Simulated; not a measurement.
# Y (101): surface energy and levels

This session takes Y and sets out to compute energy, relaxation and work function or band edges of the (101) face.

Program: an electronic-structure code. Level of theory: DFT LDA, scalar-relativistic, plane waves, PAW. These are calculated values, not measurements.

## Step 1: The structure to begin with

It takes space group P6_3/mmc (No. 194, hexagonal). The conventional cell has a = 3.543 Å, b = 3.543 Å, c = 5.506 Å, α = 90.00°, β = 90.00°, γ = 120.00°. Y (site symmetry -6m2) has 12 Y at 3.43 to 3.54 Å as nearest neighbours.

Coordinates:

```
Y
1.0
     3.54294    0.00000    0.00000
    -1.77147    3.06827    0.00000
     0.00000    0.00000    5.50614
Y
2
Cartesian
  0.0000 2.0455 1.3765
  1.7715 1.0228 4.1296
```

This cell was relaxed beforehand with the same method: volume 29.93 Å³/atom, gap on the mesh none (metal).

## Step 2: Bulk reference on the slab's mesh

input.yaml reads:

```yaml
crystal:
  lattice:
    - [3.5429382051, 0.0, 0.0]
    - [-1.7714691025, 6.3033255727, 0.0]
    - [1.7714691025, 1.4935462614, 2.6802290776]
  atoms:
    - { symbol: "Y", position: [0.0833333333, 0.75, 0.5833333333] }
    - { symbol: "Y", position: [0.9166666667, 0.25, 0.4166666667] }
basis:
  ecutwfc: 420
kpoints:
  mp_grid: { grid: [10, 6, 13] }
hamiltonian:
  xc: lda
scf:
  occupations: { method: gaussian, width: 0.1 }
output:
  forces: true
  stress: true
  eigenvalues: true
```

On the command line:

```sh
> dft run input.yaml --threads 1 --pin off --max-ram 2560MiB --backend cpu --events-out ev --progress --plain --runs-dir out
```

Log, shortened:

```text
Warning: crystal.symmetry: narrowed to the stabiliser of the k-point mesh — unitary ops 24 → 2; excluded 22 operations that carry a point of the 10×6×13 mesh (shift [0, 0, 0]) off the mesh (the run samples exactly the mesh kpoints.mp_grid names, as under crystal.symmetry.detect: false, [...]
Warning: RAYON_NUM_THREADS=1 ignored (pool sized by the plan → 1); use --threads N
[...]
Pseudopotentials: kind: paw
Pseudopotential: Y, paw, valence charge 11, recommended cutoff 420 eV (normal), Y.paw
Functional definition: SPW92
[...]
Crystal: 2 atoms, lattice volume = 59.856 Å³
Basis set: ecut = 420 eV, 1153 PW (Γ)
Bands: 15, of which v1, the nominal top of the filled ones, is band 11 counted from 1 (10 counted from 0)
Symmetry: 2 space group operations
k-points: 392 of 780
[...]
SCF iter   1: F=—  HF=-7491.124273 eV  |F-HF|=—  |Δ(HF+E_count)|=         —  Δρ=5.24e-3  dr2=4.88e-3  ethr=1.77e-3  ⟨swp⟩=4.4  Hψ=25886  notcnv=0
[...]
SCF iter   6: F=-7491.123053 eV  HF=-7491.123053 eV  |F-HF|=1.17e-8  |Δ(HF+E_count)|=   5.88e-8  Δρ=5.62e-6  dr2=1.61e-8  ethr=4.55e-10  ⟨swp⟩=4.2  Hψ=18212  notcnv=0
[...]
SCF converged after 6 iterations
Free energy (F): -7491.123053 eV
[...]
E sigma→0 (E₀):  -7491.114059 eV
Entropy (-TS):   -0.017989 eV (-8.994 meV/atom)
Fermi energy:    10.170529 eV
[...]
--- Forces (eV/Å), atoms counted from 1 ---
  atom   1  Y      0.00003655    -0.00177889    -0.00352817
  atom   2  Y     -0.00003655     0.00177889     0.00352817
[...]
--- Stress (GPa, compression-positive) ---
       -0.008467       0.001599      -0.012329
        0.001599       0.048900      -0.018430
       -0.012329      -0.018430       0.002536
  P = ⅓ Tr σ = 0.0143 GPa (0.143 kbar)
--- Band table (eV; the first three rows and the last of 392) ---
  k-point 0: bands = ["-32.1592", "-32.0434", "-12.6274", "-11.9722", "-11.9717", "-11.8456", "-11.8450", "-11.7915", "5.3915", "8.1662", "11.4976", "11.9266", "11.9268", "12.3545", "12.6223"]
[...]
```

Wall time 20 s (1 thread of AMD EPYC 7R43 (Zen 3), shared host); peak memory 0.59 GiB.

Bulk and slab share their plane, in-plane mesh and smearing, so that their errors largely cancel. Energy with the smearing taken to zero, as in all differences below: -3745.5570 eV/atom.

## Step 3: The (101) slab

Planes are indexed in the bulk's conventional cell (P6_3/mmc (No. 194)), a = 3.543 Å, b = 3.543 Å, c = 5.506 Å, α = 90.00°, β = 90.00°, γ = 120.00°.

Cut from the relaxed bulk: a (101) slab of 10 planes, 11.2 Å thick as cut, with 15 Å of vacuum; its outer planes are Y (top) and Y (bottom).

The slab as cut. Layers, bottom to top:

| plane | atoms per cell | height over the lowest (Å) |
| --- | --- | --- |
| 1 | Y | 0.00 |
| 2 | Y | 0.45 |
| 3 | Y | 2.68 |
| 4 | Y | 3.13 |
| 5 | Y | 5.36 |
| 6 | Y | 5.81 |
| 7 | Y | 8.04 |
| 8 | Y | 8.49 |
| 9 | Y | 10.72 |
| 10 | Y | 11.17 |

## Step 4: The slab as cut, atoms at the bulk's places

A dipole layer in the vacuum cancels the field that periodic copies would set up if the slab's two faces differ.

input.yaml reads:

```yaml
crystal:
  lattice:
    - [3.5429382051, 0.0, 0.0]
    - [-1.7714691025, 6.3033255727, 0.0]
    - [0.0, 0.0, 26.1676211569]
  atoms:
    - { symbol: "Y", position: [0.7928365792, 0.5856731584, 0.2866137489] }
    - { symbol: "Y", position: [0.0625820591, 0.1251641183, 0.303684649] }
    - { symbol: "Y", position: [0.4113094587, 0.8226189173, 0.3890391494] }
    - { symbol: "Y", position: [0.6810549386, 0.3621098772, 0.4061100495] }
    - { symbol: "Y", position: [0.0297823381, 0.0595646762, 0.49146455] }
    - { symbol: "Y", position: [0.299527818, 0.5990556361, 0.50853545] }
    - { symbol: "Y", position: [0.6482552176, 0.2965104351, 0.5938899505] }
    - { symbol: "Y", position: [0.9180006975, 0.836001395, 0.6109608506] }
    - { symbol: "Y", position: [0.266728097, 0.5334561941, 0.696315351] }
    - { symbol: "Y", position: [0.5364735769, 0.0729471539, 0.7133862511] }
basis:
  ecutwfc: 420
kpoints:
  mp_grid: { grid: [10, 6, 1] }
hamiltonian:
  xc: lda
scf:
  occupations: { method: gaussian, width: 0.1 }
output:
  forces: true
  stress: true
  eigenvalues: true
efield:
  axis: 3
  dipole_correction: true
```

On the command line:

```sh
> dft run input.yaml --threads 1 --pin off --max-ram 2560MiB --backend cpu --events-out ev --progress --plain --runs-dir out
```

Log, shortened:

```text
Warning: crystal.symmetry: narrowed to the stabiliser of the k-point mesh — unitary ops 2 → 1; excluded 1 operation that carries a point of the 10×6×1 mesh (shift [0, 0, 0]) off the mesh (the run samples exactly the mesh kpoints.mp_grid names, as under crystal.symmetry.detect: false, and [...]
Warning: RAYON_NUM_THREADS=1 ignored (pool sized by the plan → 1); use --threads N
[...]
[... 3 set-up lines as earlier in the session ...]
[...]
Crystal: 10 atoms, lattice volume = 584.383 Å³
Basis set: ecut = 420 eV, 11327 PW (Γ)
Bands: 66, of which v1, the nominal top of the filled ones, is band 55 counted from 1 (54 counted from 0)
Symmetry: 1 space group operations
k-points: 32 of 60 (time reversal used)
[...]
SCF iter   1: F=—  HF=-37452.369596 eV  |F-HF|=—  |Δ(HF+E_count)|=         —  Δρ=4.78e-3  dr2=4.24e-1  ethr=1.77e-3  p=-0.000 e·Å  D=-5.89e-12 V/Å  ΔV_dip=0.00 eV  dr2_dipole=4.90e-7  V_vac-E_F(+/−)=3.32/3.32 eV  ⟨swp⟩=10.0  Hψ=10785  notcnv=0
[...]
WARN: efield: at this solve's end the planar-averaged density reaches 1.30e-5 e/Å³ inside the ramp window [0.9118, 0.0882] (bound 1e-5 e/Å³); the window's nearer edge stands 5.19 Å from this solve's nearest atom along the axis. Its work functions, free energy, forces, stress, dipole, [...]
SCF converged after 9 iterations
Free energy (F): -37452.348594 eV
[...]
E sigma→0 (E₀):  -37452.294356 eV
Entropy (-TS):   -0.108474 eV (-10.847 meV/atom)
Fermi energy:    3.695809 eV
Dipole field:    D = -0.000002 V/Å  (p = -0.000008 e·Å, saw-weighted, corrected)
Work function:   Φ+ = 3.3669 eV   Φ− = 3.3668 eV
Levels:          The Fermi level and band energies are counted from a zero that moves with the ramp; work functions are not
Vacuum region:   at the solve's end the planar-averaged density reaches 1.30e-5 e/Å³ inside the ramp window [0.9118, 0.0882] (bound 1e-5 e/Å³)
[...]
--- Forces (eV/Å), atoms counted from 1 ---
  atom   1  Y      0.00364184    -0.05643836     0.33018990
  atom   2  Y     -0.00435714     0.11299028     0.22738650
  atom   3  Y      0.00364617     0.02234912    -0.29307956
  atom   4  Y     -0.00332807    -0.06593376    -0.28847132
  atom   5  Y      0.00716479    -0.07341174    -0.02044301
  atom   6  Y     -0.00716447     0.07341119     0.02044745
  atom   7  Y      0.00332794     0.06593799     0.28846653
  atom   8  Y     -0.00364606    -0.02235465     0.29308126
[...]
--- Stress (GPa, compression-positive) ---
       -0.855044       0.000910      -0.001088
        0.000910      -0.561055      -0.083236
       -0.001088      -0.083236      -0.794097
  P = ⅓ Tr σ = -0.7367 GPa (-7.367 kbar)
--- Band table (eV; the first three rows and the last of 32) ---
[...]
```

Run time: 2.8 min. Hardware: 1 thread of AMD EPYC 7R43 (Zen 3), shared host; peak memory 1.1 GiB.

This gives work function 3.37 eV.

## Step 5: Relaxing the (101) slab

input.yaml, as its differences from that of step 4:

```diff
@@ -26,4 +26,7 @@
   forces: true
-  stress: true
   eigenvalues: true
+relax:
+  adjacent_minimum: "off"
+  f_tol: 0.02
+  max_steps: 60
 efield:
```

On the command line:

```sh
> dft run input.yaml --threads 1 --pin off --max-ram 2560MiB --backend cpu --events-out ev --progress --plain --runs-dir out
```

Log:

```text
Warning: crystal.symmetry: narrowed to the stabiliser of the k-point mesh — unitary ops 2 → 1; excluded 1 operation that carries a point of the 10×6×1 mesh (shift [0, 0, 0]) off the mesh (the run samples exactly the mesh kpoints.mp_grid names, as under crystal.symmetry.detect: false, and its converged state has the mesh's symmetry, not the crystal's; ε∞, the Born charges and the force constants of a linear response (`dielectric:` by the response, `phonons.method: dfpt`) are averaged over those of the crystal's operations that the state keeps within a tolerance, where `mesh_tensors`, `unaveraged_element` or `gamma_mean_max_change_ev_ang2` stands beside them; a row that `dielectric.field_direction` solves alone is averaged likewise, with nothing beside; a Γ-centred mesh of equal divisions is mapped onto itself by every operation and keeps the whole group, as does a half-shifted one under kpoints.further_shifts: images)
Warning: RAYON_NUM_THREADS=1 ignored (pool sized by the plan → 1); use --threads N
Engine: dft, x86_64-unknown-linux-gnu
[... 3 set-up lines as earlier in the session ...]
  exchange = slater_x
  correlation = pw_c
Crystal: 10 atoms, lattice volume = 584.383 Å³
Basis set: ecut = 420 eV, 11327 PW (Γ)
Bands: 66, of which v1, the nominal top of the filled ones, is band 55 counted from 1 (54 counted from 0)
[... 1 set-up line as earlier in the session ...]
k-points: 32 of 60 (time reversal used)
Non-local potential: Y, projectors of the file, l = 0: 3, l = 1: 2, l = 2: 2, l = 3: 1
PAW form: soft (Blöchl's): semilocal exchange-correlation on the pseudo side does not see the compensation charge
PAW frozen core: Y, regenerated for the run's functional, and the local potential with it (the file was generated under x = pbe(κ = 0.804, μ = 0.2195149727645171), c = pbe(β = 0.06672455060314922))
PAW one-centre angular grid: Y, 590 points (default); XC on 64 Gauss nodes
Initial density: superposition of atomic densities (neutral atoms: chi_scale 0, normalization atom), corrected by the library's trained network
Initial wavefunctions: pseudopotential atomic-orbital guess
Functional: x = slater, c = lda
SCF iter   1: F=—  HF=-37452.369599 eV  |F-HF|=—  |Δ(HF+E_count)|=         —  Δρ=4.78e-3  dr2=4.24e-1  ethr=1.77e-3  p=-0.000 e·Å  D=-5.87e-12 V/Å  ΔV_dip=0.00 eV  dr2_dipole=4.90e-7  V_vac-E_F(+/−)=3.32/3.32 eV  ⟨swp⟩=10.0  Hψ=10785  notcnv=0
efield: sawtooth ramp at fractional position 0.9500 (placed from the atoms, in the widest stretch of the axis that holds none; the zero of the levels goes with the place), width 0.1000; the density the first Hamiltonian is built on has a dipole p = -0.000 e·Å; the dipole correction subtracts the counter field D = -5.87e-12 V/Å, which shifts the + side's vacuum level by +0.00 eV against the − side's; the planar-averaged density in the ramp window peaks in size at 1.5e-4 e/Å³
preconditioner: auto → LDOS  [metal: Δε(μ)=0.008 eV  Ē_g=1.906 eV  σ=0.100 eV  W_gap=0.05  n_scr=84 (ndim 8)  ℏωp=8.4 eV  f_vac=0.411  D(μ)=21.15/eV (n_scr^D=180)  β→1.0]
SCF iter   2: F=—  HF=-37452.348806 eV  |F-HF|=—  |Δ(HF+E_count)|=   2.08e-2  Δρ=1.24e-3  dr2=1.30e-2  ethr=3.85e-4  p=-0.000 e·Å  D=-6.72e-6 V/Å  ΔV_dip=0.00 eV  dr2_dipole=2.21e-7  V_vac-E_F(+/−)=3.40/3.40 eV  ⟨swp⟩=1.0  Hψ=2432  notcnv=0  defer=5
SCF iter   3: F=—  HF=-37452.349200 eV  |F-HF|=—  |Δ(HF+E_count)|=   3.94e-4  Δρ=5.42e-4  dr2=7.80e-3  ethr=1.18e-5  p=-0.000 e·Å  D=-1.78e-6 V/Å  ΔV_dip=0.00 eV  dr2_dipole=3.62e-7  V_vac-E_F(+/−)=3.38/3.38 eV  ⟨swp⟩=2.2  Hψ=3543  notcnv=0  defer=5
SCF iter   4: F=—  HF=-37452.348670 eV  |F-HF|=—  |Δ(HF+E_count)|=   5.30e-4  Δρ=1.98e-4  dr2=8.65e-4  ethr=7.09e-6  p=-0.000 e·Å  D=-1.94e-6 V/Å  ΔV_dip=0.00 eV  dr2_dipole=1.61e-9  V_vac-E_F(+/−)=3.38/3.38 eV  ⟨swp⟩=3.0  Hψ=3809  notcnv=0  defer=5
SCF iter   5: F=—  HF=-37452.348591 eV  |F-HF|=—  |Δ(HF+E_count)|=   7.88e-5  Δρ=5.79e-5  dr2=6.36e-5  ethr=7.86e-7  p=-0.000 e·Å  D=-1.18e-6 V/Å  ΔV_dip=0.00 eV  dr2_dipole=2.94e-9  V_vac-E_F(+/−)=3.37/3.37 eV  ⟨swp⟩=2.6  Hψ=3721  notcnv=0  defer=4
SCF iter   6: F=-37452.348592 eV  HF=-37452.348593 eV  |F-HF|=1.25e-6  |Δ(HF+E_count)|=   2.25e-6  Δρ=1.79e-5  dr2=3.67e-6  ethr=9.09e-9  p=-0.000 e·Å  D=-6.39e-7 V/Å  ΔV_dip=0.00 eV  dr2_dipole=5.49e-11  V_vac-E_F(+/−)=3.37/3.37 eV  ⟨swp⟩=19.8  Hψ=10099  notcnv=0
WARN: efield: at this solve's end the planar-averaged density reaches 1.30e-5 e/Å³ inside the ramp window [0.9118, 0.0882] (bound 1e-5 e/Å³); the window's nearer edge stands 5.19 Å from this solve's nearest atom along the axis. Its work functions, free energy, forces, stress, dipole, levels and responses can be off, and this figure does not tell by how much. A short vacuum, a low `basis.ecutwfc` or `basis.ecutrho_ratio` and negative occupations (`scf.occupations.method`) can put density there. See the manual's quickstart, § The vacuum guard
SCF 1 converged in 6 iterations: F = -37452.348592 eV  dr2 = 3.67e-6
relax step   1: F+E_penalty+E_count = -37452.34859199 eV  Δ(F+E_penalty+E_count) = +0.000e0 eV  max|allowed force component| = 3.302e-1 eV/Å  Δτ_max = 0.0000 Å  (6 SCF iters, dr2 threshold 1.00e-5 eV, accepted)
[... 13 lines left out ...]
relax step   2: F+E_penalty+E_count = -37452.42492906 eV  Δ(F+E_penalty+E_count) = -7.634e-2 eV  max|allowed force component| = 9.173e-2 eV/Å  Δτ_max = 0.1447 Å  (7 SCF iters, dr2 threshold 6.81e-6 eV, accepted)
[... 11 lines left out ...]
relax step   3: F+E_penalty+E_count = -37452.42860880 eV  Δ(F+E_penalty+E_count) = -3.680e-3 eV  max|allowed force component| = 7.893e-3 eV/Å  Δτ_max = 0.0181 Å  (7 SCF iters, dr2 threshold 5.26e-7 eV, accepted)
[... 7 lines left out ...]
relax step   4: F+E_penalty+E_count = -37452.42860899 eV  Δ(F+E_penalty+E_count) = -1.845e-7 eV  max|allowed force component| = 7.846e-3 eV/Å  Δτ_max = 0.0000 Å  (2 SCF iters, accepted)
SCF converged after 2 iterations
Free energy (F): -37452.428609 eV
Harris-Foulkes:  -37452.428609 eV  (|F-HF|=6.64e-8)
Internal energy: -37452.319935 eV  (E = F + TS)
E sigma→0 (E₀):  -37452.374272 eV
Entropy (-TS):   -0.108674 eV (-10.867 meV/atom)
Fermi energy:    3.694436 eV
Dipole field:    D = -0.000001 V/Å  (p = -0.000005 e·Å, saw-weighted, corrected)
Work function:   Φ+ = 3.3408 eV   Φ− = 3.3408 eV
Levels:          The Fermi level and band energies are counted from a zero that moves with the ramp; work functions are not
Vacuum region:   at the solve's end the planar-averaged density reaches 1.00e-5 e/Å³ inside the ramp window [0.9118, 0.0882] (bound 1e-5 e/Å³)
--- Per-component energies (eV) ---
  E_band       = -1824.626296
  E_kinetic    = 3060.071491
  E_local      = -59759.902731  (includes V_loc(G=0)·N_el)
  E_nonlocal   = 545.514937
  E_hartree    = 28439.465029
  E_xc         = -1713.808758
  E_vxc        = -1981.173778  (∫ρ·V_xc dr)
  E_paw        = -27244.983448  (= ΣΔE_a)
  E_vpaw       = -568.091037  (= ΣTr[D̂ρ^β])
  E_aug_tail   = 0.000014  (compensation charges beyond the density's cutoff)
  E_efield     = 0.000000  (sawtooth field / dipole correction)
  E_vefield    = 0.000000  (∫n·V_field dr)
  E_ewald      = 19218.027673
  E_core_change = 3.295858  (= ΣΔE_core)
  E_smearing   = -0.108674  (= −TS)
  E_closure    = 0.000000  (closes the sum)
  Σ components = -37452.428609   (vs F -37452.428609, Δ=0.00e0)
--- Forces (eV/Å), atoms counted from 1 ---
  atom   1  Y      0.00062030     0.00217879     0.00665393
  atom   2  Y     -0.00027065     0.00360554     0.00463563
  atom   3  Y      0.00010859    -0.00238454    -0.00782553
  atom   4  Y     -0.00017894     0.00380011    -0.00394374
  atom   5  Y      0.00031858    -0.00475832    -0.00071481
  atom   6  Y     -0.00031813     0.00475665     0.00071799
  atom   7  Y      0.00017874    -0.00378711     0.00394540
  atom   8  Y     -0.00010812     0.00235939     0.00784546
  atom   9  Y      0.00027115    -0.00355624    -0.00465364
  atom  10  Y     -0.00061784    -0.00220881    -0.00666262
  max |Σ_I F_I| component: 5.47e-6 eV/Å
--- Band table (eV; the first three rows and the last of 32) ---
  k-point 0: bands = ["-39.0905", "-39.0905", "-38.8702", "-38.8702", "-38.6103", "-38.5419", "-38.4684", "-38.4587", "-38.4024", "-38.4023", "-19.3460", "-19.3430", "-19.2761", "-19.2696", "-19.1081", "-19.0948", "-19.0020", "-18.9456", "-18.9456", "-18.8604", "-18.8421", "-18.7747", "-18.7438", "-18.7149", "-18.7147", "-18.7053", "-18.5127", "-18.5002", "-18.4960", "-18.4827", "-18.4656", "-18.4034", "-18.4021", "-18.3695", "-18.3420", "-18.3331", "-18.2720", "-18.2629", "-18.2613", "-18.2343", "-0.8735", "-0.2926", "0.5111", "1.3229", "1.7833", "1.8220", "2.0168", "2.1867", "2.3443", "2.5403", "3.3973", "3.4926", "3.6964", "3.7942", "3.8076", "3.9246", "4.1321", "4.1565", "4.2717", "4.4949", "4.7344", "4.9617", "5.0720", "5.2269", "5.2657", "5.4070"]
[... 3 lines left out ...]
--- Relaxed structure (4 steps of the walk, 4 accepted, 0 SCFs on fresh bases) ---
  F+E_penalty+E_count = -37452.42860899 eV   max|allowed force component| = 7.846e-3 eV/Å
  atoms:
    - { symbol: Y, position: [0.7956337094627146, 0.588849703129046, 0.29163515375153043] }
    - { symbol: Y, position: [0.06697796253507972, 0.13346874557604288, 0.3074911955466703] }
    - { symbol: Y, position: [0.4137428948868399, 0.825553087982588, 0.38854086602735854] }
    - { symbol: Y, position: [0.6814519793308376, 0.3630295681426581, 0.40619115608383394] }
    - { symbol: Y, position: [0.02943137885353952, 0.05740299247208203, 0.49102143697461753] }
    - { symbol: Y, position: [0.29987889691188846, 0.6012176544754758, 0.5089785134218752] }
    - { symbol: Y, position: [0.6478583265374738, 0.29559087881368945, 0.5938087548094148] }
    - { symbol: Y, position: [0.9155673951609898, 0.8330675819748043, 0.6114590664735168] }
    - { symbol: Y, position: [0.26233160365710684, 0.5251501049932289, 0.6925089256843019] }
    - { symbol: Y, position: [0.53367663346353, 0.06977124404038479, 0.7083649312268809] }
```

Wall time 9.5 min (1 thread of AMD EPYC 7R43 (Zen 3), shared host); peak memory 1.2 GiB.

Step by step:

```
step  energy from step 1 (eV/cell)  largest force component (eV/Å)
   1                        0.0000                          0.3302
   2                       -0.0763                          0.0917
   3                       -0.0800                          0.0079
   4                       -0.0800                          0.0078
```

Step 1 is the start.

This gives work function 3.34 eV.

Plane-averaged electrostatic potential energy of an electron across the slab, counted from the Fermi level:

z (Å), V (eV) and a bar:
```
     1.74       3.34 ##############################
     2.33       3.34 ##############################
     2.62       3.34 ##############################
     3.20       3.34 ##############################
     3.49       3.33 ##############################
     4.07       3.32 ##############################
     4.65       3.27 ##############################
     4.94       3.20 ##############################
     5.52       2.90 #############################
     5.82       2.56 #############################
     6.40       1.03 ##########################
     6.98      -3.78 #################
     7.27      -7.83 #########
     7.85     -12.54 
     8.14     -10.85 ###
     8.72      -3.20 ##################
     9.01      -0.98 ######################
     9.59      -4.12 ################
    10.18     -11.17 ###
    10.47     -11.97 #
    11.05      -6.19 ############
    11.34      -2.62 ###################
    11.92      -0.88 ######################
    12.50      -7.15 ##########
    12.79     -10.70 ###
    13.37     -10.70 ###
    13.67      -7.15 ##########
    14.25      -0.88 ######################
    14.83      -2.62 ###################
    15.12      -6.19 ############
    15.70     -11.97 #
    15.99     -11.17 ###
    16.57      -4.12 ################
    17.15      -0.98 ######################
    17.45      -3.20 ##################
    18.03     -10.85 ###
    18.32     -12.54 
    18.90      -7.83 #########
    19.19      -3.78 #################
    19.77       1.03 ##########################
    20.35       2.56 #############################
    20.64       2.90 #############################
    21.22       3.20 ##############################
    21.52       3.27 ##############################
    22.10       3.32 ##############################
    22.68       3.33 ##############################
    22.97       3.34 ##############################
    23.55       3.34 ##############################
    23.84       3.34 ##############################
    24.42       3.34 ##############################
```

## Step 6: What the (101) slab gives

The surface energy is (E_slab − N·E_bulk) / 2A, with N = 10 atoms and A = 22.33 Å².

|  | as cut | relaxed |
| --- | --- | --- |
| surface energy, mean of both faces | 1.18 J/m² | 1.15 J/m² |
| work function | 3.37 eV | 3.34 eV |
| dipole along +c (e·Å/cell) | 0.000 | 0.000 |

Spacings of the planes, from the bottom up:

| plane | atoms | spacing to the next, as cut (Å) | relaxed (Å) | change (%) | rumpling (Å) |
| --- | --- | --- | --- | --- | --- |
| 1 | Y | 0.447 | 0.415 | -7.1 | 0.000 |
| 2 | Y | 2.234 | 2.121 | -5.0 | 0.000 |
| 3 | Y | 0.447 | 0.462 | +3.4 | 0.000 |
| 4 | Y | 2.234 | 2.220 | -0.6 | 0.000 |
| 5 | Y | 0.447 | 0.470 | +5.2 | 0.000 |
| 6 | Y | 2.234 | 2.220 | -0.6 | 0.000 |
| 7 | Y | 0.447 | 0.462 | +3.4 | 0.000 |
| 8 | Y | 2.234 | 2.121 | -5.0 | 0.000 |
| 9 | Y | 0.447 | 0.415 | -7.1 | 0.000 |
| 10 | Y |  |  |  | 0.000 |

## Step 7: Summary of results

| quantity | value |
| --- | --- |
| surface energy, (101), Y on top | 1.15 J/m² |
| work function, (101), Y on top | 3.34 eV |

What this shows: The outermost spacing of (101) contracts by 7.1 %, and relaxation gains 0.029 J/m² a face. In some runs the vacuum holds more charge than the dipole correction wants, so vacuum levels can be off.
